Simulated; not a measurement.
**C₈H₁₈O: single points with varied inputs**

How do the results and run time of C₈H₁₈O respond when the settings are drawn wide?

The runs use an electronic-structure code, Gaussian basis; the settings change from run to run.

### Step 1. The molecule

An earlier PBE0-D4 in a triple-zeta def2 set relaxation fixed the geometry.

27 atoms, charge 0, spin multiplicity 1.

Atoms are counted from 1 here; the program's logs count them from 0.

Bond lengths: C1–C2 1.520 Å, C1–H10 1.095 Å, C1–H11 1.091 Å, C1–H12 1.093 Å, C2–C3 1.521 Å, C2–C4 1.518 Å, C2–H13 1.097 Å, C3–H14 1.092 Å, C3–H15 1.095 Å, C3–H16 1.093 Å, C4–O5 1.404 Å, C4–H17 1.099 Å, C4–H18 1.101 Å, O5–C6 1.427 Å, C6–C7 1.524 Å, C6–C8 1.519 Å, C6–C9 1.525 Å, C7–H19 1.092 Å and more. Angles: C2–C1–H10 110.5°, C2–C1–H11 111.0°, C2–C1–H12 111.1°, H10–C1–H11 108.1°, H10–C1–H12 107.7°, H11–C1–H12 108.4°, C1–C2–C3 111.5°, C1–C2–C4 111.3°, C1–C2–H13 108.5°, C3–C2–C4 109.9°, C3–C2–H13 108.7°, C4–C2–H13 106.9°, C2–C3–H14 111.0°, C2–C3–H15 110.9°, C2–C3–H16 111.7°, H14–C3–H15 107.5°, H14–C3–H16 107.8°, H15–C3–H16 107.8° and more.

### Step 2. RPA/STO-3G

This run has charge -1, multiplicity 2, restricted open-shell orbitals, finite nuclei.

Contents of in.yaml:

```yaml
crystal:
  periodic: [false, false, false]
  atoms:
    - {symbol: C, position_ang: [0.129971, -2.162978, -1.537076]}
    - {symbol: C, position_ang: [-1.020889, -1.688794, -0.664399]}
    - {symbol: C, position_ang: [-2.354990, -1.818391, -1.382401]}
    - {symbol: C, position_ang: [-0.814963, -0.254362, -0.213645]}
    - {symbol: O, position_ang: [0.347205, -0.188813, 0.570635]}
    - {symbol: C, position_ang: [0.853095, 1.102703, 0.906333]}
    - {symbol: C, position_ang: [-0.211493, 1.954778, 1.586282]}
    - {symbol: C, position_ang: [1.985493, 0.809683, 1.875089]}
    - {symbol: C, position_ang: [1.396999, 1.805555, -0.332649]}
    - {symbol: H, position_ang: [0.179362, -1.575662, -2.460396]}
    - {symbol: H, position_ang: [1.083031, -2.057124, -1.017578]}
    - {symbol: H, position_ang: [0.004387, -3.211871, -1.817240]}
    - {symbol: H, position_ang: [-1.047489, -2.306238, 0.241861]}
    - {symbol: H, position_ang: [-2.534561, -2.851160, -1.689685]}
    - {symbol: H, position_ang: [-2.374361, -1.199101, -2.285129]}
    - {symbol: H, position_ang: [-3.188246, -1.508473, -0.746057]}
    - {symbol: H, position_ang: [-1.692241, 0.078260, 0.359124]}
    - {symbol: H, position_ang: [-0.737869, 0.391362, -1.101588]}
    - {symbol: H, position_ang: [-1.016819, 2.223673, 0.899402]}
    - {symbol: H, position_ang: [0.230679, 2.882551, 1.955569]}
    - {symbol: H, position_ang: [-0.642828, 1.418768, 2.434947]}
    - {symbol: H, position_ang: [2.474141, 1.733139, 2.192330]}
    - {symbol: H, position_ang: [1.602092, 0.294094, 2.757726]}
    - {symbol: H, position_ang: [2.728662, 0.166703, 1.399382]}
    - {symbol: H, position_ang: [2.130295, 1.170191, -0.833797]}
    - {symbol: H, position_ang: [0.606101, 2.049956, -1.044685]}
    - {symbol: H, position_ang: [1.885255, 2.741596, -0.052343]}
basis:
  gaussian: {orbitals: STO-3G, nuclear_model: gaussian}
total_charge: -1
magnetization: {spin_polarized: false, initial_magnetization: 1}
hamiltonian: {xc: {name: HF}}
correlation: {method: rpa}
```

The run is started by

```
> dft run in.yaml --threads 4 --pin off --events-out ev --progress --plain --max-ram 41984MiB --backend cpu
```

Standard output:

```text
Functional definition: HF
  name "HF"
  cite "Fock, Z. Phys. 61, 126 (1930) doi:10.1007/BF01340294"
  parent pbe
  exchange = exact_x
  correlation = 0
914 factors; integrals over basis functions are off by at most 3.9e-5 eV
mean field evaluation 1: about -10421.4308 eV, gradient 2.9e1 eV
mean field evaluation 2: about -10422.2555 eV, gradient 2.9e1 eV
mean field evaluation 4: about -10425.8185 eV, gradient 3.9e0 eV
mean field evaluation 8: about -10425.9448 eV, gradient 1.6e-1 eV
mean field -10425.94536471 eV, -383.1464251935 hartree, gradient 6.1e-6 eV, S^2 0.750000; 0 other end points of the search recorded, 0 dependent functions left out
mean field evaluation 16: about -10425.8882 eV, gradient 2.7e0 eV
9 core orbitals not correlated: weight in the atoms' cores, before any rotation towards them, 1.000 or more for the frozen orbitals, at most 0.000 for the correlated occupied ones
reference -10425.94536471 eV, -383.1464251935 hartree; 29, 28 occupied and 25, 26 virtual orbitals, 914 factors
Total energy: -10442.37683292 eV, -383.7502705127 hartree
```

It took 1.3 s on 4 threads of AMD EPYC 7R13, shared host.

### Step 3. r2SCANh/cc-pVDZ

Options: charge -1, multiplicity 2, the search for lower states set to off.

in.yaml: that of step 2 with these lines changed.

```diff
@@ -31,6 +31,7 @@
 basis:
-  gaussian: {orbitals: STO-3G, nuclear_model: gaussian}
+  gaussian: {orbitals: cc-pVDZ}
 total_charge: -1
-magnetization: {spin_polarized: false, initial_magnetization: 1}
-hamiltonian: {xc: {name: HF}}
-correlation: {method: rpa}
+magnetization: {spin_polarized: true, initial_magnetization: 1}
+hamiltonian: {xc: {name: r2SCANh}}
+scf: {lower_state_search: off}
+output: {forces: true}
```

Same command.

Standard output (excerpt; [...] marks lines left out):

```text
Functional definition: r2SCANh
  name "r2SCANh"
  cite "Bursch, Neugebauer, Ehlert & Grimme, J. Chem. Phys. 156, 134105 (2022) doi:10.1063/5.0086040"
  cite "Furness, Kaplan, Ning, Perdew & Sun, J. Phys. Chem. Lett. 11, 8208 (2020) doi:10.1021/acs.jpclett.0c02405"
  cite "Furness, Kaplan, Ning, Perdew & Sun, J. Phys. Chem. Lett. 11, 9248 (2020) doi:10.1021/acs.jpclett.0c03077"
  parent r2scan
[...]
1947 factors; integrals over basis functions are off by at most 1.2e-3 eV
[...]
mean field -10627.99525946 eV, -390.5716218712 hartree, gradient 3.4e-6 eV, S^2 0.752060; 0 other end points of the search recorded, 0 dependent functions left out
[...]
reference -10627.99527577 eV, -390.5716224707 hartree; 38, 37 occupied and 178, 179 virtual orbitals, 1947 factors
Total energy: -10627.99527577 eV, -390.5716224707 hartree
[...]
Atom 19 at     0.230679     2.882551     1.955569 Å, force     0.432889     0.632790     0.172932 eV/Å
Atom 20 at    -0.642828     1.418768     2.434947 Å, force    -0.216586    -0.330798     0.370718 eV/Å
Atom 21 at     2.474141     1.733139     2.192330 Å, force     0.163452     0.513544     0.087647 eV/Å
Atom 22 at     1.602092     0.294094     2.757726 Å, force    -0.261738    -0.226961     0.371743 eV/Å
Atom 23 at     2.728662     0.166703     1.399382 Å, force     0.305211    -0.301895    -0.316795 eV/Å
Atom 24 at     2.130295     1.170191    -0.833797 Å, force     0.323485    -0.393760    -0.240825 eV/Å
Atom 25 at     0.606101     2.049956    -1.044685 Å, force    -0.393155     0.071010    -0.333162 eV/Å
Atom 26 at     1.885255     2.741596    -0.052343 Å, force     0.298181     0.672504     0.358822 eV/Å
Dipole moment:    -0.227288    -0.303708    -0.084996 e Å
Checks for a lower state left out: stability, starts, cluster_reference, orbital_swaps, neighbouring_geometries, increment
```

Run time: 11 s. Hardware: 4 threads of AMD EPYC 7R13, shared host.

Largest force 0.818 eV/Å, ⟨S²⟩ 0.752.

### Step 4. HSE06/def2-TZVPD

in.yaml: that of step 3 with these lines changed.

```diff
@@ -31,7 +31,3 @@
 basis:
-  gaussian: {orbitals: cc-pVDZ}
-total_charge: -1
-magnetization: {spin_polarized: true, initial_magnetization: 1}
-hamiltonian: {xc: {name: r2SCANh}}
-scf: {lower_state_search: off}
-output: {forces: true}
+  gaussian: {orbitals: def2-TZVPD}
+hamiltonian: {xc: {name: HSE06}}
```

The run is started by

```
> dft run in.yaml --threads 4 --pin off --events-out ev --progress --plain --max-ram 41984MiB --backend cuda --devices 0, --max-vram 37GiB
```

Standard output (excerpt; [...] marks lines left out):

```text
Functional definition: HSE06
  name "HSE06"
  cite "Heyd, Scuseria & Ernzerhof, J. Chem. Phys. 118, 8207 (2003) doi:10.1063/1.1564060"
  cite "Krukau, Vydrov, Izmaylov & Scuseria, J. Chem. Phys. 125, 224106 (2006) doi:10.1063/1.2404663"
  cite "Heyd & Scuseria, J. Chem. Phys. 120, 7274 (2004) doi:10.1063/1.1668634"
  cite "Ernzerhof & Perdew, J. Chem. Phys. 109, 3313 (1998) doi:10.1063/1.476928"
  cite "Perdew, Burke & Ernzerhof, Phys. Rev. Lett. 77, 3865 (1996) doi:10.1103/PhysRevLett.77.3865"
  parent pbe
[...]
  # The whole range is PBE's own exchange, as in plane waves. The composition of these papers is wPBEh.
[...]
2494 factors; their error is unknown
328 factors; integrals over basis functions are off by at most 1.9e-7 eV
[...]
mean field -10627.78693822 eV, -390.5639662070 hartree, gradient 2.6e-5 eV, S^2 0.000000; 0 other end points of the search recorded, 0 dependent functions left out
reference -10627.78701084 eV, -390.5639688754 hartree; 37, 37 occupied and 461, 461 virtual orbitals, 2494 factors
Total energy: -10627.78701084 eV, -390.5639688754 hartree
```

It took 2.6 s on 1 × H100 (card shared with other runs) with 4 threads of AMD EPYC 7R13, shared host.

### Step 5. BHLYP/6-31G*

in.yaml: that of step 4 with these lines changed.

```diff
@@ -31,3 +31,3 @@
 basis:
-  gaussian: {orbitals: def2-TZVPD}
-hamiltonian: {xc: {name: HSE06}}
+  gaussian: {orbitals: "6-31G*"}
+hamiltonian: {xc: {name: BHLYP}}
```

The run is started by

```
> dft run in.yaml --threads 4 --pin off --events-out ev --progress --plain --max-ram 41984MiB --backend cpu
```

Standard output:

```text
Functional definition: BHLYP
  name "BHLYP"
  cite "Becke, J. Chem. Phys. 98, 1372 (1993) doi:10.1063/1.464304"
  cite "Becke, Phys. Rev. A 38, 3098 (1988) doi:10.1103/PhysRevA.38.3098"
  cite "Lee, Yang & Parr, Phys. Rev. B 37, 785 (1988) doi:10.1103/PhysRevB.37.785"
  parameter a = 0.5
  exchange = (1 - a)*b88_x + a*exact_x
  correlation = lyp_c
2373 factors; their error is unknown
mean field evaluation 1: about -10622.3029 eV, gradient 6.0e1 eV
mean field evaluation 2: about -10625.4524 eV, gradient 4.8e1 eV
mean field evaluation 4: about -10630.6432 eV, gradient 2.9e0 eV
mean field evaluation 8: about -10630.6572 eV, gradient 1.0e-1 eV
mean field evaluation 16: about -10630.6339 eV, gradient 2.3e-4 eV
mean field -10630.63391978 eV, -390.6685908495 hartree, gradient 1.3e-5 eV, S^2 0.000000; 0 other end points of the search recorded, 0 dependent functions left out
reference -10630.63410548 eV, -390.6685976739 hartree; 37, 37 occupied and 134, 134 virtual orbitals, 2373 factors
Total energy: -10630.63410548 eV, -390.6685976739 hartree
```

Wall time 2.6 s (4 threads of AMD EPYC 7R13, shared host).

### Step 6. B2PLYP/ANO-RCC-VTZP

Set apart from the defaults: unrestricted orbitals, density fitting with def2-universal-jkfit, finite nuclei.

in.yaml: that of step 5 with these lines changed.

```diff
@@ -31,3 +31,5 @@
 basis:
-  gaussian: {orbitals: "6-31G*"}
-hamiltonian: {xc: {name: BHLYP}}
+  gaussian: {orbitals: ANO-RCC-VTZP, fitting: {mean_field: def2-universal-jkfit}, nuclear_model: gaussian}
+magnetization: {spin_polarized: true, initial_magnetization: 0}
+hamiltonian: {xc: {name: B2PLYP}}
+output: {forces: true}
```

The run is started by

```
> dft run in.yaml --threads 4 --pin off --events-out ev --progress --plain --max-ram 41984MiB --backend cuda --devices 0, --max-vram 37GiB
```

Standard output (excerpt; [...] marks lines left out):

```text
Functional definition: B2PLYP
  name "B2PLYP"
  cite "Grimme, J. Chem. Phys. 124, 034108 (2006) doi:10.1063/1.2148954"
  cite "Becke, Phys. Rev. A 38, 3098 (1988) doi:10.1103/PhysRevA.38.3098"
  cite "Lee, Yang & Parr, Phys. Rev. B 37, 785 (1988) doi:10.1103/PhysRevB.37.785"
[...]
1001 factors; integrals over basis functions are off by at most 4.9e-1 eV
[...]
mean field -10622.14711734 eV, -390.3567066124 hartree, gradient 9.1e-6 eV, S^2 0.000000; 0 other end points of the search recorded, 0 dependent functions left out
9 core orbitals not correlated: weight in the atoms' cores, before any rotation towards them, 1.000 or more for the frozen orbitals, at most 0.000 for the correlated occupied ones
reference -10622.14738776 eV, -390.3567165499 hartree; 28, 28 occupied and 485, 485 virtual orbitals, 1001 factors
second order -54.62819652 eV of doubles, -0.00000000 eV of singles
[...]
Atom 17 at    -0.737869     0.391362    -1.101588 Å, force    -0.005345    -0.074916     0.100205 eV/Å
Atom 18 at    -1.016819     2.223673     0.899402 Å, force     0.081059    -0.021284     0.082915 eV/Å
Atom 19 at     0.230679     2.882551     1.955569 Å, force    -0.043000    -0.085881    -0.034206 eV/Å
Atom 20 at    -0.642828     1.418768     2.434947 Å, force     0.040118     0.056343    -0.082971 eV/Å
Atom 21 at     2.474141     1.733139     2.192330 Å, force    -0.042413    -0.088323    -0.026599 eV/Å
Atom 22 at     1.602092     0.294094     2.757726 Å, force     0.043425     0.051755    -0.087489 eV/Å
Atom 23 at     2.728662     0.166703     1.399382 Å, force    -0.072055     0.064155     0.053079 eV/Å
Atom 24 at     2.130295     1.170191    -0.833797 Å, force    -0.071713     0.066593     0.046941 eV/Å
Atom 25 at     0.606101     2.049956    -1.044685 Å, force     0.092635    -0.020026     0.070945 eV/Å
Atom 26 at     1.885255     2.741596    -0.052343 Å, force    -0.043688    -0.086392    -0.027619 eV/Å
Dipole moment:    -0.079454     0.203795    -0.031836 e Å
```

Wall time 13 s (1 × H100 (card shared with other runs) with 4 threads of AMD EPYC 7R13, shared host); peak host memory 3.5 GiB.

Largest force 0.490 eV/Å, dipole 1.06 D, ⟨S²⟩ 0.000.

### Step 7. wB97M-V/6-31G*

Set apart from the defaults: relativity set to none, the search for lower states set to full.

in.yaml: that of step 6 with these lines changed.

```diff
@@ -31,5 +31,5 @@
 basis:
-  gaussian: {orbitals: ANO-RCC-VTZP, fitting: {mean_field: def2-universal-jkfit}, nuclear_model: gaussian}
-magnetization: {spin_polarized: true, initial_magnetization: 0}
-hamiltonian: {xc: {name: B2PLYP}}
+  gaussian: {orbitals: "6-31G*"}
+hamiltonian: {xc: {name: wB97M-V}, pseudopotentials: {relativity: none}}
+scf: {lower_state_search: full}
 output: {forces: true}
```

The run is started by

```
> dft run in.yaml --threads 4 --pin off --events-out ev --progress --plain --max-ram 41984MiB --backend cpu
```

Standard output:

```text
Functional definition: wB97M-V
  name "wB97M-V"
  cite "Mardirossian & Head-Gordon, J. Chem. Phys. 144, 214110 (2016) doi:10.1063/1.4952647"
  cite "Becke, J. Chem. Phys. 107, 8554 (1997) doi:10.1063/1.475007"
  cite "Vydrov & Van Voorhis, J. Chem. Phys. 133, 244103 (2010) doi:10.1063/1.3521275"
  # Of w^i u^j: cxij and so on, Table III.
  parameter omega = 0.3/bohr
  parameter cx = 0.15
  parameter cx01 = 1.007
  parameter cx10 = 0.259
  parameter css00 = 0.443
  parameter css04 = -1.437
  parameter css10 = -4.535
  parameter css20 = -3.390
  parameter css43 = 4.278
  parameter cos00 = 1.000
  parameter cos10 = 1.358
  parameter cos20 = 2.924
  parameter cos21 = -8.812
  parameter cos60 = -1.390
  parameter cos61 = 9.142
  parameter b = 6.0
  parameter c = 0.01
  gx(w, u) = 1 - cx + cx01*u + cx10*w
  gss(w, u) = css00 + css04*u^4 + css10*w + css20*w^2 + css43*w^4*u^3
  gos(w, u) = cos00 + cos10*w + (cos20 + cos21*u)*w^2 + (cos60 + cos61*u)*w^6
  exchange = spin_sum(e_x_unif_sr(omega)*gx(b97_w, b97_u_x)) + cx*exact_x_sr(omega) + exact_x_lr(omega)
  correlation = spin_sum(e_c_pw_mod_same_spin*gss(b97_w, b97_u_same))
      + integral(e_c_pw_mod_opposite_spin*gos(b97_w_opposite, b97_u_opposite)) + vv10(b, c)
1857 factors; integrals over basis functions are off by at most 7.3e-4 eV
502 factors; integrals over basis functions are off by at most 3.7e-6 eV
mean field evaluation 1: about -10624.5653 eV, gradient 5.4e1 eV
mean field evaluation 2: about -10624.9665 eV, gradient 5.4e1 eV
mean field evaluation 4: about -10631.3537 eV, gradient 5.3e0 eV
mean field evaluation 8: about -10631.4073 eV, gradient 2.6e-1 eV
mean field evaluation 16: about -10631.4075 eV, gradient 7.3e-5 eV
mean field -10631.40748165 eV, -390.6970187238 hartree, gradient 7.3e-5 eV, S^2 0.000000; 0 other end points of the search recorded, 0 dependent functions left out
the calculation of the forces begins
reference -10631.40752591 eV, -390.6970203503 hartree; 37, 37 occupied and 134, 134 virtual orbitals, 1857 factors
Total energy: -10631.40752591 eV, -390.6970203503 hartree
Atom 0 at     0.129971    -2.162978    -1.537076 Å, force     0.117822    -0.037831    -0.069298 eV/Å
Atom 1 at    -1.020889    -1.688794    -0.664399 Å, force     0.016748    -0.095102     0.157827 eV/Å
Atom 2 at    -2.354990    -1.818391    -1.382401 Å, force    -0.125705    -0.019541    -0.076454 eV/Å
Atom 3 at    -0.814963    -0.254362    -0.213645 Å, force    -0.186208     0.172615    -0.080905 eV/Å
Atom 4 at     0.347205    -0.188813     0.570635 Å, force     0.233720    -0.296659     0.127038 eV/Å
Atom 5 at     0.853095     1.102703     0.906333 Å, force    -0.024374     0.063547    -0.033872 eV/Å
Atom 6 at    -0.211493     1.954778     1.586282 Å, force    -0.068328     0.059152     0.047902 eV/Å
Atom 7 at     1.985493     0.809683     1.875089 Å, force     0.084797    -0.038797     0.077694 eV/Å
Atom 8 at     1.396999     1.805555    -0.332649 Å, force     0.038710     0.051283    -0.078803 eV/Å
Atom 9 at     0.179362    -1.575662    -2.460396 Å, force     0.006432     0.058434    -0.086497 eV/Å
Atom 10 at     1.083031    -2.057124    -1.017578 Å, force     0.084773     0.026493     0.057262 eV/Å
Atom 11 at     0.004387    -3.211871    -1.817240 Å, force    -0.007796    -0.094570    -0.030096 eV/Å
Atom 12 at    -1.047489    -2.306238     0.241861 Å, force     0.002913    -0.034217     0.070893 eV/Å
Atom 13 at    -2.534561    -2.851160    -1.689685 Å, force    -0.021109    -0.091515    -0.029794 eV/Å
Atom 14 at    -2.374361    -1.199101    -2.285129 Å, force    -0.002232     0.057440    -0.082113 eV/Å
Atom 15 at    -3.188246    -1.508473    -0.746057 Å, force    -0.078937     0.025573     0.053367 eV/Å
Atom 16 at    -1.692241     0.078260     0.359124 Å, force    -0.084795     0.038615     0.042431 eV/Å
Atom 17 at    -0.737869     0.391362    -1.101588 Å, force    -0.020713     0.051097    -0.077135 eV/Å
Atom 18 at    -1.016819     2.223673     0.899402 Å, force    -0.088632     0.037237    -0.064237 eV/Å
Atom 19 at     0.230679     2.882551     1.955569 Å, force     0.034872     0.098602     0.041920 eV/Å
Atom 20 at    -0.642828     1.418768     2.434947 Å, force    -0.046325    -0.060396     0.075939 eV/Å
Atom 21 at     2.474141     1.733139     2.192330 Å, force     0.053864     0.089621     0.036961 eV/Å
Atom 22 at     1.602092     0.294094     2.757726 Å, force    -0.035620    -0.052772     0.079016 eV/Å
Atom 23 at     2.728662     0.166703     1.399382 Å, force     0.065414    -0.065617    -0.045479 eV/Å
Atom 24 at     2.130295     1.170191    -0.833797 Å, force     0.063685    -0.073197    -0.054034 eV/Å
Atom 25 at     0.606101     2.049956    -1.044685 Å, force    -0.066609     0.034458    -0.078543 eV/Å
Atom 26 at     1.885255     2.741596    -0.052343 Å, force     0.053632     0.096047     0.019010 eV/Å
Dipole moment:    -0.075617     0.193015    -0.031491 e Å
```

Wall time 12 s (4 threads of AMD EPYC 7R13, shared host).

Largest force 0.398 eV/Å, dipole 1.01 D.

### Step 8. HSE06/def2-TZVP

Set apart from the defaults: charge +1, multiplicity 2, D4 dispersion, high accuracy.

in.yaml: that of step 7 with these lines changed.

```diff
@@ -31,5 +31,6 @@
 basis:
-  gaussian: {orbitals: "6-31G*"}
-hamiltonian: {xc: {name: wB97M-V}, pseudopotentials: {relativity: none}}
-scf: {lower_state_search: full}
-output: {forces: true}
+  gaussian: {orbitals: def2-TZVP}
+total_charge: 1
+magnetization: {spin_polarized: true, initial_magnetization: 1}
+hamiltonian: {xc: {name: HSE06}, dispersion: d4}
+accuracy: high
```

The run is started by

```
> dft run in.yaml --threads 4 --pin off --events-out ev --progress --plain --max-ram 41984MiB --backend cuda --devices 0, --max-vram 37GiB
```

Standard output (excerpt; [...] marks lines left out):

```text
Functional definition: HSE06
  name "HSE06"
  cite "Heyd, Scuseria & Ernzerhof, J. Chem. Phys. 118, 8207 (2003) doi:10.1063/1.1564060"
  cite "Krukau, Vydrov, Izmaylov & Scuseria, J. Chem. Phys. 125, 224106 (2006) doi:10.1063/1.2404663"
  cite "Heyd & Scuseria, J. Chem. Phys. 120, 7274 (2004) doi:10.1063/1.1668634"
  cite "Ernzerhof & Perdew, J. Chem. Phys. 109, 3313 (1998) doi:10.1063/1.476928"
  cite "Perdew, Burke & Ernzerhof, Phys. Rev. Lett. 77, 3865 (1996) doi:10.1103/PhysRevLett.77.3865"
  parent pbe
[...]
  # The whole range is PBE's own exchange, as in plane waves. The composition of these papers is wPBEh.
[...]
7512 factors; integrals over basis functions are off by at most 1.7e-7 eV
166 factors; integrals over basis functions are off by at most 2.0e-9 eV
[...]
mean field -10618.71859987 eV, -390.2307109192 hartree, gradient 8.5e-8 eV, S^2 0.754820; 4 other end points of the search recorded, 0 dependent functions left out
reference -10618.71860565 eV, -390.2307111318 hartree; 37, 36 occupied and 350, 351 virtual orbitals, 7512 factors
Total energy: -10619.17361938 eV, -390.2474325778 hartree
```

Run time: 11 s. Hardware: 1 × H100 (card shared with other runs) with 4 threads of AMD EPYC 7R13, shared host; peak host memory 1.9 GiB.

⟨S²⟩ 0.755.

(Continued in part 2 of 2.)
